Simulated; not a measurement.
# AlGeH (triplet): correlated methods under varied settings at a displaced geometry (v1)

Aim: run AlGeH (triplet) at one geometry under a spread of methods and options, and see what each costs and gives.

Method: the settings change from run to run; program: unnamed code, Gaussian basis.

24 further runs of the same task are left out: 2 for a known fault of the program, 8 that didn't finish, 14 set aside as unsound or not needed.

### Step 1. The geometry

The geometry is a PBE0/def2-TZVP stationary point (not a proven minimum) with its atoms shifted at random (size 0.040 Å). No spin-orbit coupling is included. The filled d shell of Ge may be among the frozen orbitals whatever the setting's name suggests; the logs give the count.

3 atoms, charge 0, spin multiplicity 3.

Atoms are counted from 1 here; the program's logs count them from 0.

Bond lengths: Ge1–Al2 2.400 Å, Al2–H3 1.645 Å. Angles: Ge1–Al2–H3 177.0°.

### Step 2. MRCISD+Q(8,6)/cc-pVDZ

The input, in.yaml:

```yaml
crystal:
  periodic: [false, false, false]
  atoms:
    - {symbol: Ge, position_ang: [-0.015433, -0.009008, 2.147633]}
    - {symbol: Al, position_ang: [-0.016266, -0.025151, -0.251964]}
    - {symbol: H, position_ang: [0.031698, 0.034159, -1.895669]}
basis:
  gaussian: {orbitals: cc-pVDZ, fitting: {mean_field: def2-universal-jkfit}}
magnetization: {spin_polarized: false, initial_magnetization: 2}
correlation: {method: fic_mrcisd_q, electrons: outside_noble_gas, active_space: {window: {electrons: 8, orbitals: 6}}}
accuracy: high
```

Launch:

```
$ dft run in.yaml --threads 1 --pin off --events-out ev --progress --plain --max-ram 2393MiB
```

Output, shortened:

```text
Functional definition: HF
  name "HF"
  cite "Fock, Z. Phys. 61, 126 (1930) doi:10.1007/BF01340294"
  parent pbe
[...]
412 factors; integrals over basis functions are off by at most 4.0e-1 eV
[...]
mean field -63070.15599592 eV, -2317.7854823627 hartree, gradient 2.7e-8 eV, S^2 2.000000; 0 other end points of the search recorded, 0 dependent functions left out
reference -63070.15599592 eV, -2317.7854823627 hartree; 24, 22 occupied and 26, 28 virtual orbitals, 412 factors
state -63070.57730690 eV, -2317.8009652559 hartree
contracted CI cycle   1: correlation 0.00000000 eV, 0.0000000000 hartree, residual 1.11e1 eV
contracted CI cycle   2: correlation -3.10422015 eV, -0.1140779864 hartree, residual 2.32e0 eV
contracted CI cycle   3: correlation -3.26068545 eV, -0.1198279801 hartree, residual 7.19e-1 eV
contracted CI cycle   4: correlation -3.27515260 eV, -0.1203596379 hartree, residual 2.81e-1 eV
contracted CI cycle   5: correlation -3.27724993 eV, -0.1204367135 hartree, residual 9.96e-2 eV
contracted CI cycle   6: correlation -3.27753256 eV, -0.1204471000 hartree, residual 3.75e-2 eV
contracted CI cycle   7: correlation -3.27756841 eV, -0.1204484174 hartree, residual 1.26e-2 eV
contracted CI cycle   8: correlation -3.27757262 eV, -0.1204485723 hartree, residual 4.29e-3 eV
contracted CI cycle   9: correlation -3.27757306 eV, -0.1204485883 hartree, residual 1.41e-3 eV
contracted CI cycle  10: correlation -3.27757311 eV, -0.1204485901 hartree, residual 4.70e-4 eV
[...]
contracted CI cycle   4: correlation -3.34903567 eV, -0.1230747909 hartree, residual 2.18e-1 eV
contracted CI cycle   5: correlation -3.35055348 eV, -0.1231305694 hartree, residual 7.12e-2 eV
contracted CI cycle   6: correlation -3.35069950 eV, -0.1231359355 hartree, residual 2.08e-2 eV
contracted CI cycle   7: correlation -3.35071251 eV, -0.1231364136 hartree, residual 6.08e-3 eV
contracted CI cycle   8: correlation -3.35071364 eV, -0.1231364552 hartree, residual 1.94e-3 eV
contracted CI cycle   9: correlation -3.35071376 eV, -0.1231364596 hartree, residual 6.60e-4 eV
contracted CI cycle  10: correlation -3.35071378 eV, -0.1231364601 hartree, residual 2.15e-4 eV
contracted CI cycle  11: correlation -3.35071378 eV, -0.1231364601 hartree, residual 6.78e-5 eV
contracted CI cycle  12: correlation -3.35071378 eV, -0.1231364601 hartree, residual 2.22e-5 eV
contracted CI cycle  13: correlation -3.35071378 eV, -0.1231364601 hartree, residual 7.04e-6 eV
contracted CI cycle  14: correlation -3.35071378 eV, -0.1231364601 hartree, residual 2.28e-6 eV
contracted CI cycle  15: correlation -3.35071378 eV, -0.1231364601 hartree, residual 7.36e-7 eV
state -63070.51125127 eV, -2317.7985377562 hartree; corrected -63074.22643794 eV, -2317.9350683481 hartree
state -63070.51125127 eV, -2317.7985377562 hartree; corrected -63074.22643794 eV, -2317.9350683481 hartree
the orbitals are reached from a further start. From the first start the search ends at -63070.57730196 eV, -2317.8009650744 hartree
WARN: the results are in doubt because another end's mean lies 0.066 eV lower, and its corrected mean 0.017 eV higher
Total energy: -63074.22643794 eV, -2317.9350683481 hartree
In doubt: another end's mean lies 0.066 eV lower, and its corrected mean 0.017 eV higher
```

Run time: 3 s. Hardware: 1 thread of Arm Neoverse V1, shared host.

From the report: 100 determinants; active occupations 2.00, 1.99, 1.97, 1.00, 1.00, 0.04. Mind the lines of doubt at the end of the log.

### Step 3. NEVPT4(SD)(2,3)/cc-pVDZ

The input, in.yaml:

```yaml
crystal:
  periodic: [false, false, false]
  atoms:
    - {symbol: Ge, position_ang: [-0.015433, -0.009008, 2.147633]}
    - {symbol: Al, position_ang: [-0.016266, -0.025151, -0.251964]}
    - {symbol: H, position_ang: [0.031698, 0.034159, -1.895669]}
basis:
  gaussian: {orbitals: cc-pVDZ}
magnetization: {spin_polarized: false, initial_magnetization: 2}
correlation: {method: fic_nevpt4_sd, electrons: outside_noble_gas, active_space: {window: {electrons: 2, orbitals: 3}}}
```

The command is unchanged.

Output:

```text
Functional definition: HF
  name "HF"
  cite "Fock, Z. Phys. 61, 126 (1930) doi:10.1007/BF01340294"
  parent pbe
  exchange = exact_x
  correlation = 0
553 factors; integrals over basis functions are off by at most 9.4e-4 eV
mean field evaluation 1: about -63069.7251 eV, gradient 6.8e0 eV
mean field evaluation 2: about -63069.7272 eV, gradient 6.8e0 eV
mean field evaluation 4: about -63070.1525 eV, gradient 6.2e-1 eV
mean field evaluation 8: about -63070.1573 eV, gradient 1.5e-3 eV
mean field -63070.15733163 eV, -2317.7855314492 hartree, gradient 2.5e-6 eV, S^2 2.000000; 0 other end points of the search recorded, 0 dependent functions left out
reference -63070.15733163 eV, -2317.7855314492 hartree; 24, 22 occupied and 26, 28 virtual orbitals, 553 factors
state -63070.15733163 eV, -2317.7855314492 hartree
state -63070.15733163 eV, -2317.7855314492 hartree; corrected -63074.13596260 eV, -2317.9317434408 hartree
WARN: 1 active orbitals are nearly empty or full. The corrections depend on them more than the energy does, and are more stable in an active space without them
Total energy: -63074.13596260 eV, -2317.9317434408 hartree
```

Wall time 1.8 s (1 thread of Arm Neoverse V1, shared host).

From the report: 4 determinants; active occupations 1.00, 1.00, 0.00. The report marks this result as in doubt.

### Step 4. CASCI(2,5)/STO-3G

The input, in.yaml:

```yaml
crystal:
  periodic: [false, false, false]
  atoms:
    - {symbol: Ge, position_ang: [-0.015433, -0.009008, 2.147633]}
    - {symbol: Al, position_ang: [-0.016266, -0.025151, -0.251964]}
    - {symbol: H, position_ang: [0.031698, 0.034159, -1.895669]}
basis:
  gaussian: {orbitals: STO-3G}
magnetization: {spin_polarized: false, initial_magnetization: 2}
correlation: {active_space: {window: {electrons: 2, orbitals: 5}, fixed_orbitals: true, states: [{multiplicity: 3, weights: [1, 0.5, 0.5, 1]}]}}
output: {forces: true}
```

The command is unchanged.

Output, shortened:

```text
Functional definition: HF
  name "HF"
  cite "Fock, Z. Phys. 61, 126 (1930) doi:10.1007/BF01340294"
  parent pbe
[...]
371 factors; integrals over basis functions are off by at most 3.5e-8 eV
[...]
mean field -62346.76413012 eV, -2291.2013216274 hartree, gradient 9.9e-6 eV, S^2 2.000000; 2 other end points of the search recorded, 0 dependent functions left out
reference -62346.76413012 eV, -2291.2013216274 hartree; 24, 22 occupied and 4, 6 virtual orbitals, 371 factors
state -62346.80514760 eV, -2291.2028289918 hartree
state -62342.56570669 eV, -2291.0470324122 hartree
state -62342.55122394 eV, -2291.0465001809 hartree
state -62341.81255488 eV, -2291.0193545936 hartree
[...]
Total energy: -62343.72538926 eV, -2291.0896499606 hartree
Atom 0 at    -0.015433    -0.009008     2.147633 Å, force     0.099400     0.142338    -0.285640 eV/Å
Atom 1 at    -0.016266    -0.025151    -0.251964 Å, force    -0.177612    -0.270033    -2.011972 eV/Å
Atom 2 at     0.031698     0.034159    -1.895669 Å, force     0.078211     0.127695     2.297612 eV/Å
Dipole moment:     0.005897     0.007617    -0.149877 e Å
```

Run time: 0.57 s. Hardware: 1 thread of Arm Neoverse V1, shared host.

From the report: 12 determinants; active occupations (of the averaged states) 0.78, 0.55, 0.33, 0.28, 0.06.

### Step 5. BCCD on UHF/cc-pVDZ

The input, in.yaml:

```yaml
crystal:
  periodic: [false, false, false]
  atoms:
    - {symbol: Ge, position_ang: [-0.015433, -0.009008, 2.147633]}
    - {symbol: Al, position_ang: [-0.016266, -0.025151, -0.251964]}
    - {symbol: H, position_ang: [0.031698, 0.034159, -1.895669]}
basis:
  gaussian: {orbitals: cc-pVDZ}
magnetization: {spin_polarized: true, initial_magnetization: 2}
correlation: {method: bccd, electrons: outside_noble_gas}
accuracy: high
```

Launched as before.

Output, shortened:

```text
Functional definition: HF
  name "HF"
  cite "Fock, Z. Phys. 61, 126 (1930) doi:10.1007/BF01340294"
  parent pbe
[...]
949 factors; integrals over basis functions are off by at most 4.4e-9 eV
[...]
mean field -63070.24671302 eV, -2317.7888161548 hartree, gradient 1.7e-8 eV, S^2 2.018906; 3 other end points of the search recorded, 0 dependent functions left out
determinant -63070.24671302 eV, -2317.7888161548 hartree, with singles and doubles -63074.05345435 eV, -2317.9287113182 hartree
determinant -63068.47093454 eV, -2317.7235574994 hartree, with singles and doubles -63072.24566621 eV, -2317.8622763296 hartree
determinant -63068.46829738 eV, -2317.7234605855 hartree, with singles and doubles -63072.18191666 eV, -2317.8599335770 hartree
determinant -63067.91924013 eV, -2317.7032831037 hartree, with singles and doubles -63071.51415234 eV, -2317.8353936908 hartree
19 core orbitals not correlated: weight in the atoms' cores, before any rotation towards them, 1.000 or more for the frozen orbitals, at most 0.000 for the correlated occupied ones
reference -63070.24671302 eV, -2317.7888161548 hartree; 5, 3 occupied and 26, 28 virtual orbitals, 949 factors
second order -3.00117152 eV of doubles, -0.00000000 eV of singles
cycle   1  -3.80038644 eV  change    6.4e-3 eV  update   1.3e-2
[...]
cycle  26  -3.79741497 eV  change   9.0e-11 eV  update  7.4e-10
Total energy: -63074.04412799 eV, -2317.9283685809 hartree
```

Run time: 5 s. Hardware: 1 thread of Arm Neoverse V1, shared host.

From the report: ⟨S²⟩ of the determinant 2.019 (pure triplet: 2.00); correlation -3.7974 eV; largest double amplitude 0.07.

### Step 6. BCCD on UHF/cc-pVDZ

in.yaml, as its differences from that of step 5:

```diff
@@ -9,3 +9,2 @@
 magnetization: {spin_polarized: true, initial_magnetization: 2}
-correlation: {method: bccd, electrons: outside_noble_gas}
-accuracy: high
+correlation: {method: bccd, electrons: valence, diis_vectors: 2}
```

The command is unchanged.

Output, shortened:

```text
Functional definition: HF
  name "HF"
  cite "Fock, Z. Phys. 61, 126 (1930) doi:10.1007/BF01340294"
  parent pbe
[...]
553 factors; integrals over basis functions are off by at most 9.4e-4 eV
[...]
mean field -63070.24667779 eV, -2317.7888148601 hartree, gradient 3.0e-6 eV, S^2 2.018905; 2 other end points of the search recorded, 0 dependent functions left out
determinant -63070.24667779 eV, -2317.7888148601 hartree, with singles and doubles -63074.51026444 eV, -2317.9454987796 hartree
determinant -63068.47090198 eV, -2317.7235563029 hartree, with singles and doubles -63072.69978192 eV, -2317.8789647742 hartree
determinant -63068.46826474 eV, -2317.7234593860 hartree, with singles and doubles -63072.63636276 eV, -2317.8766341628 hartree
14 core orbitals not correlated: weight in the atoms' cores, before any rotation towards them, 1.000 or more for the frozen orbitals, at most 0.000 for the correlated occupied ones
reference -63070.24667779 eV, -2317.7888148601 hartree; 10, 8 occupied and 26, 28 virtual orbitals, 553 factors
second order -3.47782971 eV of doubles, -0.00000000 eV of singles
cycle   1  -4.25488016 eV  change    8.7e-3 eV  update   1.3e-2
[...]
cycle  11  -4.25209439 eV  change   -5.5e-6 eV  update   1.6e-5
Total energy: -63074.49877218 eV, -2317.9450764467 hartree
```

Wall time 3.6 s (1 thread of Arm Neoverse V1, shared host).

From the report: ⟨S²⟩ of the determinant 2.019 (pure triplet: 2.00); correlation -4.2521 eV; largest double amplitude 0.07.

### Step 7. CCSD(T) on UHF/cc-pVDZ

in.yaml, as its differences from that of step 6:

```diff
@@ -9,2 +9,3 @@
 magnetization: {spin_polarized: true, initial_magnetization: 2}
-correlation: {method: bccd, electrons: valence, diis_vectors: 2}
+correlation: {method: ccsd_t, electrons: outside_noble_gas}
+scf: {lower_state_search: off}
```

Same command.

Output, shortened:

```text
Functional definition: HF
  name "HF"
  cite "Fock, Z. Phys. 61, 126 (1930) doi:10.1007/BF01340294"
  parent pbe
[...]
553 factors; integrals over basis functions are off by at most 9.4e-4 eV
[...]
mean field -63070.24667779 eV, -2317.7888148601 hartree, gradient 3.0e-6 eV, S^2 2.018905; 0 other end points of the search recorded, 0 dependent functions left out
19 core orbitals not correlated: weight in the atoms' cores, before any rotation towards them, 1.000 or more for the frozen orbitals, at most 0.000 for the correlated occupied ones
reference -63070.24667779 eV, -2317.7888148601 hartree; 5, 3 occupied and 26, 28 virtual orbitals, 553 factors
second order -3.00115765 eV of doubles, -0.00000000 eV of singles
cycle   1  -3.55180018 eV  change   -5.5e-1 eV  update   7.8e-2
[...]
cycle  14  -3.80706694 eV  change    9.2e-7 eV  update   2.7e-6
perturbative correction -0.15568066 eV, -0.0057211588 hartree
Total energy: -63074.20942539 eV, -2317.9344431483 hartree
Checks for a lower state left out: stability, starts, cluster_reference, orbital_swaps, neighbouring_geometries, increment
```

Wall time 1 s (1 thread of Arm Neoverse V1, shared host).

From the report: ⟨S²⟩ of the determinant 2.019 (pure triplet: 2.00); correlation -3.9627 eV; T1 0.027; largest double amplitude 0.07.

### Step 8. MRCISD+Q(2,3)/6-31G

The input, in.yaml:

```yaml
crystal:
  periodic: [false, false, false]
  atoms:
    - {symbol: Ge, position_ang: [-0.015433, -0.009008, 2.147633]}
    - {symbol: Al, position_ang: [-0.016266, -0.025151, -0.251964]}
    - {symbol: H, position_ang: [0.031698, 0.034159, -1.895669]}
basis:
  gaussian: {orbitals: 6-31G}
magnetization: {spin_polarized: false, initial_magnetization: 2}
correlation: {method: fic_mrcisd_q, electrons: outside_noble_gas, active_space: {window: {electrons: 2, orbitals: 3}}}
accuracy: high
scf: {lower_state_search: off}
```

Launched as before.

Output, shortened:

```text
Functional definition: HF
  name "HF"
  cite "Fock, Z. Phys. 61, 126 (1930) doi:10.1007/BF01340294"
  parent pbe
[...]
726 factors; integrals over basis functions are off by at most 5.1e-9 eV
[...]
mean field -63060.95366768 eV, -2317.4473030377 hartree, gradient 2.4e-8 eV, S^2 2.000000; 0 other end points of the search recorded, 0 dependent functions left out
reference -63060.95366768 eV, -2317.4473030377 hartree; 24, 22 occupied and 20, 22 virtual orbitals, 726 factors
state -63060.95366768 eV, -2317.4473030377 hartree
contracted CI cycle   1: correlation 0.00000000 eV, 0.0000000000 hartree, residual 8.69e0 eV
contracted CI cycle   2: correlation -2.08184166 eV, -0.0765062700 hartree, residual 1.70e0 eV
contracted CI cycle   3: correlation -2.19296025 eV, -0.0805898027 hartree, residual 5.68e-1 eV
contracted CI cycle   4: correlation -2.20497203 eV, -0.0810312274 hartree, residual 2.10e-1 eV
[...]
contracted CI cycle  11: correlation -2.20688216 eV, -0.0811014234 hartree, residual 1.58e-4 eV
contracted CI cycle  12: correlation -2.20688216 eV, -0.0811014235 hartree, residual 7.96e-5 eV
contracted CI cycle  13: correlation -2.20688216 eV, -0.0811014235 hartree, residual 3.80e-5 eV
contracted CI cycle  14: correlation -2.20688216 eV, -0.0811014235 hartree, residual 1.38e-5 eV
contracted CI cycle  15: correlation -2.20688216 eV, -0.0811014235 hartree, residual 4.61e-6 eV
contracted CI cycle  16: correlation -2.20688216 eV, -0.0811014235 hartree, residual 1.37e-6 eV
contracted CI cycle  17: correlation -2.20688216 eV, -0.0811014235 hartree, residual 3.94e-7 eV
state -63060.95366768 eV, -2317.4473030377 hartree; corrected -63063.36916122 eV, -2317.5360707881 hartree
WARN: 1 active orbitals are nearly empty or full. The corrections depend on them more than the energy does, and are more stable in an active space without them
Total energy: -63063.36916122 eV, -2317.5360707881 hartree
Checks for a lower state left out: stability, starts, cluster_reference, orbital_swaps, neighbouring_geometries, increment
```

Run time: 1.8 s. Hardware: 1 thread of Arm Neoverse V1, shared host.

From the report: 4 determinants; active occupations 1.00, 1.00, 0.00. The report marks this result as in doubt.

### Step 9. BCCD(T) on UHF/cc-pVDZ

The input, in.yaml:

```yaml
crystal:
  periodic: [false, false, false]
  atoms:
    - {symbol: Ge, position_ang: [-0.015433, -0.009008, 2.147633]}
    - {symbol: Al, position_ang: [-0.016266, -0.025151, -0.251964]}
    - {symbol: H, position_ang: [0.031698, 0.034159, -1.895669]}
basis:
  gaussian: {orbitals: cc-pVDZ}
magnetization: {spin_polarized: true, initial_magnetization: 2}
hamiltonian: {pseudopotentials: {relativity: scalar}}
correlation: {method: bccd_t, electrons: outside_noble_gas}
scf: {omitted_lower_state_checks: [cluster_reference]}
output: {forces: true}
```

The command is unchanged.

Output, shortened:

```text
Functional definition: HF
  name "HF"
  cite "Fock, Z. Phys. 61, 126 (1930) doi:10.1007/BF01340294"
  parent pbe
[...]
553 factors; integrals over basis functions are off by at most 9.4e-4 eV
[...]
mean field -63546.77064300 eV, -2335.3007475821 hartree, gradient 2.4e-6 eV, S^2 2.017790; 0 other end points of the search recorded, 0 dependent functions left out
19 core orbitals not correlated: weight in the atoms' cores, before any rotation towards them, 1.000 or more for the frozen orbitals, at most 0.000 for the correlated occupied ones
reference -63546.77064300 eV, -2335.3007475821 hartree; 5, 3 occupied and 26, 28 virtual orbitals, 553 factors
second order -3.00774496 eV of doubles, -0.00000000 eV of singles
cycle   1  -3.57374582 eV  change   -5.7e-1 eV  update   7.8e-2
[...]
cycle  17  -3.80132323 eV  change    1.7e-7 eV  update   5.2e-7
perturbative correction -0.16416506 eV, -0.0060329547 hartree
[...]
Total energy: -63550.73613129 eV, -2335.4464765889 hartree
Relativity: scalar
Atom 0 at    -0.015433    -0.009008     2.147633 Å, force    -0.005184    -0.005407     0.338887 eV/Å
Atom 1 at    -0.016266    -0.025151    -0.251964 Å, force     0.025222     0.031835    -0.760311 eV/Å
Atom 2 at     0.031698     0.034159    -1.895669 Å, force    -0.020037    -0.026428     0.421424 eV/Å
Dipole moment:    -0.004183    -0.007732    -0.267897 e Å
Checks for a lower state left out: cluster_reference
```

Run time: 3.3 s. Hardware: 1 thread of Arm Neoverse V1, shared host.

From the report: ⟨S²⟩ of the determinant 2.018 (pure triplet: 2.00); correlation -3.9655 eV; largest double amplitude 0.07.

### Step 10. CISD/cc-pVDZ

The input, in.yaml:

```yaml
crystal:
  periodic: [false, false, false]
  atoms:
    - {symbol: Ge, position_ang: [-0.015433, -0.009008, 2.147633]}
    - {symbol: Al, position_ang: [-0.016266, -0.025151, -0.251964]}
    - {symbol: H, position_ang: [0.031698, 0.034159, -1.895669]}
basis:
  gaussian: {orbitals: cc-pVDZ}
magnetization: {spin_polarized: false, initial_magnetization: 2}
correlation: {active_space: {ras: {orbitals: [8, 2, 26], electrons: 18, max_holes: 2, max_particles: 2}, fixed_orbitals: true}}
```

Same command.

Output:

```text
Functional definition: HF
  name "HF"
  cite "Fock, Z. Phys. 61, 126 (1930) doi:10.1007/BF01340294"
  parent pbe
  exchange = exact_x
  correlation = 0
553 factors; integrals over basis functions are off by at most 9.4e-4 eV
mean field evaluation 1: about -63069.7251 eV, gradient 6.8e0 eV
mean field evaluation 2: about -63069.7272 eV, gradient 6.8e0 eV
mean field evaluation 4: about -63070.1525 eV, gradient 6.2e-1 eV
mean field evaluation 8: about -63070.1573 eV, gradient 1.5e-3 eV
mean field -63070.15733163 eV, -2317.7855314492 hartree, gradient 2.5e-6 eV, S^2 2.000000; 0 other end points of the search recorded, 0 dependent functions left out
reference -63070.15733163 eV, -2317.7855314492 hartree; 24, 22 occupied and 26, 28 virtual orbitals, 553 factors
state -63074.22127552 eV, -2317.9348786325 hartree
Total energy: -63074.22127552 eV, -2317.9348786325 hartree
```

Run time: 11 s. Hardware: 1 thread of Arm Neoverse V1, shared host.

From the report: 185,910 determinants.

### Step 11. All runs side by side

Where basis and cores are those of an earlier UCCSDT(Q)/cc-pVDZ run (-63074.2621 eV), and the state is the same kind, the miss against it is given. † marks a result that the program doubts.

| level | correlated | functions | energy (eV) | from UCCSDT(Q) (meV) | time |
| --- | --- | --- | --- | --- | --- |
| MRCISD+Q(8,6)/cc-pVDZ † | outside noble gas | 50 | -63074.2264 | 35.7 | 3 s |
| NEVPT4(SD)(2,3)/cc-pVDZ † | outside noble gas | 50 | -63074.1360 | 126.1 | 1.8 s |
| CASCI(2,5)/STO-3G (mean of several states) |  | 28 | -62343.7254 |  | 0.57 s |
| BCCD on UHF/cc-pVDZ | outside noble gas | 50 | -63074.0441 | 218.0 | 5 s |
| BCCD on UHF/cc-pVDZ | valence | 50 | -63074.4988 |  | 3.6 s |
| CCSD(T) on UHF/cc-pVDZ | outside noble gas | 50 | -63074.2094 | 52.7 | 1 s |
| MRCISD+Q(2,3)/6-31G † | outside noble gas | 44 | -63063.3692 |  | 1.8 s |
| BCCD(T) on UHF/cc-pVDZ (relativity set) | outside noble gas | 50 | -63550.7361 |  | 3.3 s |
| CISD/cc-pVDZ | valence | 50 | -63074.2213 |  | 11 s |

### Step 12. Outcome

| quantity | value |
| --- | --- |
| runs | 9 |
| quickest | CASCI(2,5)/STO-3G (mean of several states), 0.57 s |
| slowest | CISD/cc-pVDZ, 11 s |

Total energies in different bases, with other cores or another treatment of relativity can't be set against each other. CISD/cc-pVDZ took 19 times as long as CASCI(2,5)/STO-3G (mean of several states); the jobs differ in more than the method. Among the correlated runs with a miss given, it spans +36 to +218 meV.
